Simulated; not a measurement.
Runs of the program on CoMo. It takes space group P-6m2 (No. 187, hexagonal). The conventional cell has a = 2.695 Å, b = 2.695 Å, c = 4.184 Å, α = 90.00°, β = 90.00°, γ = 120.00°. Around Mo (site symmetry -6m2) lie 6 Co at 2.61 Å and 6 Mo at 2.69 Å. Co (site symmetry -6m2) has 6 Mo at 2.61 Å and 6 Co at 2.69 Å as nearest neighbours. The cell comes from a database or a generator and needn't be the stable form of this composition.

| task | level | cell | k mesh | cutoff (eV) | points for each segment of the path | mesh quality | gap on the mesh (eV) | moment (μB) | relaxed volume (Å³/atom) |
| --- | --- | --- | --- | --- | --- | --- | --- | --- | --- |
| single point | r2SCAN50 | as given | 6 × 6 × 4 | 500 | - | coarse | none | 1.99 | - |
| relaxation of cell and atoms | HSE03 | relaxed | 6 × 6 × 4 | 420 | - | coarse | none | (a) | 13.50 |
| band structure | HSE03 | as given | 6 × 6 × 4 | 420 | 4 | coarse | none | (b) | - |
| relaxation of cell and atoms | BLYP+D4 | relaxed | 11 × 11 × 7 | 420 | - | not flagged | none | 0.49 | 13.15 |

Alike in all rows: potentials or basis built-in PAW; spin collinear, ferromagnetic start; smearing fermi-dirac 0.05 eV.

**Question.** Fill in the values left out.

**Answer.** (a) 1.48; (b) 1.67.

Caveats: some runs use coarse meshes; the PAW data sets come from PBE, with cores solved anew for the run's functional, which leaves a small shift of forces and pressure; the magnetic or orbital state may not be the lowest (some runs); the plane-wave basis is chosen anew once the cell has moved, so the energies of steps on either side of that aren't comparable (some runs); the potentials were made for another functional, which shifts forces and pressure (some runs); pairwise dispersion overbinds metals, which lowers pressure and volume (some runs).

A k mesh can miss the band edges, and the runs leave out spin-orbit coupling on Mo.

A gap of «none» marks a metal or a gap under the smearing width.

Not every run made on this cell is shown here.

Wall times with 2 atoms in the input: BLYP+D4 cell relaxation, 51 s on 2 threads; HSE03 band structure, 99 s on one NVIDIA H100 GPU, with 2 threads; HSE03 cell relaxation, 2.5 min on one NVIDIA H100 GPU, with 2 threads; r2SCAN50 single point, 3.9 min on 2 threads. They ran on 2 threads of various AMD EPYC, Arm Neoverse and Intel Xeon processors, plus one NVIDIA H100 GPU for 2 of the runs. Launch command of the longest: `dft run input.yaml --threads 2 --pin off --max-ram 5632MiB --backend cpu --events-out ev --progress --plain --runs-dir out`. Each time covers all that its run computed. The hosts were shared with other jobs. The program was a development build.
